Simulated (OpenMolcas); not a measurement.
# Ag⁴⁺ among point charges: CASSCF and CASPT2 levels and susceptibility, part 2 of 2

Aim: the splitting of the states of Ag⁴⁺ in the field of 6 point charges, its lowest levels with spin-orbit coupling and its magnetic susceptibility.

OpenMolcas 26.06; ANO-RCC-VDZP, DKH2, active space 7 electrons in 5 orbitals (4d), orbitals: per spin and parity. Surroundings: 6 point charges of -0.85 e arranged as an octahedron (Oh), 2.05 Å from the ion. Earlier steps stand in the parts before.

### 6 CASPT2: IPEA 0.25, imaginary shift 0.1 (closed shells correlated: 4s 4p)

The input, a.inp:

```
>>> COPY JOB001 $Project.JobIph
&CASPT2
Multistate=10 1 2 3 4 5 6 7 8 9 10
NoMult
Frozen=8 6
IPEA=0.25
Imaginary=0.1
MaxIter=60
WThr=0.0 0.3 0.05
PrWF=0.5
NoMix
>>> COPY JOB002 $Project.JobIph
&CASPT2
Multistate=40 1 2 3 4 5 6 7 8 9 10 11 12 13 14 15 16 17 18 19 20 21 22
23 24 25 26 27 28 29 30 31 32 33 34 35 36 37 38 39 40
NoMult
Frozen=8 6
IPEA=0.25
Imaginary=0.1
MaxIter=60
WThr=0.0 0.3 0.05
PrWF=0.5
NoMix
```

The log of the run, shortened:

```text
[...]
      Active orbitals                            5   0
[...]
      E2 (Variational):          -0.2436662394
      Total energy:           -5313.3749341208
[...]
::    CASPT2 Root  1     Total energy:  -5313.37493412
::    CASPT2 Root  2     Total energy:  -5313.37565357
[...]
::    CASPT2 Root 27     Total energy:  -5313.26482419
::    CASPT2 Root 28     Total energy:  -5313.26484803
::    CASPT2 Root 29     Total energy:  -5313.20923425
::    CASPT2 Root 30     Total energy:  -5313.20941957
```

Time for this run: 2.1 s (1 thread of AMD EPYC 9R45 (Zen 5), shared host).

SS-CASPT2: lowest energy less the reference's lowest, -0.2439 hartree; reference weights 0.955 to 0.961.

Spin-free states, with their symmetry labels:

```
state  degeneracy  E (cm-1)  free-ion L (%)
  4T1           3         0         F (100)
  4T2           3      1852         F (100)
  4A2           1      4456         F (100)
  4T1           3     15743         P (100)
   2E           2     16287          G (83)
  2T2           3     16661          G (98)
  2T1           3     16837          G (91)
  2A1           1     17488         G (100)
  2T1           3     20055          P (67)
  2T1           3     22518          H (95)
  2T2           3     22594          H (88)
   2E           2     23208          H (88)
   2E           2     23643          D (94)
  2T1           3     23893          H (64)
  2T2           3     24215          D (88)
  2T1           3     36384          F (99)
  2T2           3     36446         F (100)
  2A2           1     36837         F (100)
  2T2           3     56824         D (100)
   2E           2     56964         D (100)
```

With spin-orbit coupling:

```json
{"E (cm-1)": "0", "Degeneracy": "2", "Label": "Γ6", "2S+1": "4", "g": "4.98 4.98 4.98"}
{"E (cm-1)": "500", "Degeneracy": "4", "Label": "Γ8", "2S+1": "4", "g": ""}
{"E (cm-1)": "1590", "Degeneracy": "4", "Label": "Γ8", "2S+1": "4", "g": ""}
{"E (cm-1)": "4380", "Degeneracy": "2", "Label": "Γ7", "2S+1": "4", "g": "2.06 2.06 2.06"}
{"E (cm-1)": "5070", "Degeneracy": "4", "Label": "Γ8", "2S+1": "4", "g": ""}
{"E (cm-1)": "5180", "Degeneracy": "2", "Label": "Γ6", "2S+1": "4", "g": "3.00 3.00 3.00"}
{"E (cm-1)": "6830", "Degeneracy": "2", "Label": "Γ7", "2S+1": "4", "g": "0.09 0.09 0.09"}
{"E (cm-1)": "7150", "Degeneracy": "4", "Label": "Γ8", "2S+1": "4", "g": ""}
{"E (cm-1)": "9620", "Degeneracy": "4", "Label": "Γ8", "2S+1": "4", "g": ""}
{"E (cm-1)": "16940", "Degeneracy": "4", "Label": "Γ8", "2S+1": "4", "g": ""}
{"E (cm-1)": "17700", "Degeneracy": "4", "Label": "Γ8", "2S+1": "4", "g": ""}
{"E (cm-1)": "17800", "Degeneracy": "2", "Label": "Γ7", "2S+1": "4", "g": "2.62 2.62 2.62"}
{"E (cm-1)": "18090", "Degeneracy": "4", "Label": "Γ8", "2S+1": "2", "g": ""}
{"E (cm-1)": "18760", "Degeneracy": "4", "Label": "Γ8", "2S+1": "2", "g": ""}
{"E (cm-1)": "19180", "Degeneracy": "2", "Label": "Γ6", "2S+1": "2", "g": "3.69 3.69 3.69"}
{"E (cm-1)": "20170", "Degeneracy": "2", "Label": "Γ6", "2S+1": "4", "g": "2.52 2.52 2.52"}
{"E (cm-1)": "21930", "Degeneracy": "4", "Label": "Γ8", "2S+1": "2", "g": ""}
{"E (cm-1)": "22010", "Degeneracy": "2", "Label": "Γ7", "2S+1": "2", "g": "2.41 2.41 2.41"}
{"E (cm-1)": "22240", "Degeneracy": "2", "Label": "Γ6", "2S+1": "2", "g": "2.23 2.23 2.23"}
{"E (cm-1)": "23940", "Degeneracy": "4", "Label": "Γ8", "2S+1": "2", "g": ""}
{"E (cm-1)": "25220", "Degeneracy": "2", "Label": "Γ6", "2S+1": "2", "g": "3.59 3.59 3.59"}
{"E (cm-1)": "25300", "Degeneracy": "4", "Label": "Γ8", "2S+1": "2", "g": ""}
{"E (cm-1)": "25340", "Degeneracy": "2", "Label": "Γ7", "2S+1": "2", "g": "3.68 3.68 3.68"}
{"E (cm-1)": "26070", "Degeneracy": "4", "Label": "Γ8", "2S+1": "2", "g": ""}
```

Powder χT (cm³ K/mol): 2.35 at 2 K, 2.37 at 5 K, 2.41 at 10 K, 2.50 at 20 K, 2.75 at 50 K, 3.18 at 100 K, 3.58 at 150 K, 3.92 at 200 K, 4.18 at 250 K, 4.38 at 300 K.

A ligand-field fit to the states below 45000 cm-1 gives 10Dq = 2234 cm-1, B = 957 cm-1 and C = 3989 cm-1 (C/B = 4.17), with a deviation of 460 cm-1.

### 7 The methods side by side

A. CASSCF
B. SS-CASPT2, IPEA 0.25, imaginary shift 0.1 (closed shells correlated: 4s 4p)

```
method  ground state  first state of that spin (cm-1)  first gap with spin-orbit (cm-1)  χT at 300 K
     A           4T1                         4T2 1835                             492.4         4.40
     B           4T1                         4T2 1852                             499.3         4.38
```

### 8 Summary of results

This closing draws on all 2 parts.

| quantity | value |
| --- | --- |
| method | SS-CASPT2, IPEA 0.25, imaginary shift 0.1 (closed shells correlated: 4s 4p) |
| spin-free ground state | 4T1, 3-fold in its orbital part |
| first state of the same spin within the active space | 4T2 at 1850 cm⁻¹ |
| lowest level | 2-fold Γ6, g = 4.98, 4.98, 4.98 |
| next level | 499.3 cm⁻¹ |
| χT at 300 K | 4.38 cm³ K/mol |
| effective moment at 300 K | 5.92 μB |

Cost by method:

```
                                              method  time of its own steps  time with the reference
                                           A. CASSCF                  6.6 s                    6.6 s
B. SS-CASPT2, IPEA 0.25, imaginary shift 0.1, +4s 4p                  2.1 s                    8.6 s
```

Times are of one thread on a shared host.

What this shows: The spin-free ground state (4T1) comes to 100 % from free-ion F terms and keeps the highest spin of the shell. χT at 300 K is 4.38, against 1.88 cm³ K/mol for the spin alone, so orbital moment adds to it. An active space of the d shell alone favours high spin; real ions in strong fields can be low spin. A ligand-field fit to the states below 45000 cm-1 gives 10Dq = 2234 cm-1, B = 957 cm-1 and C = 3989 cm-1 (C/B = 4.17), with a deviation of 460 cm-1. CASPT2 does not keep the components of a term degenerate, and the means are used. The field of point charges can differ much from that of real complexes. With metal d orbitals alone active, the gaps between spin states are rough; where two lie within a few thousand cm-1, their order is open. Point charges carry no covalency, so the field is a model and not that of real ligands.
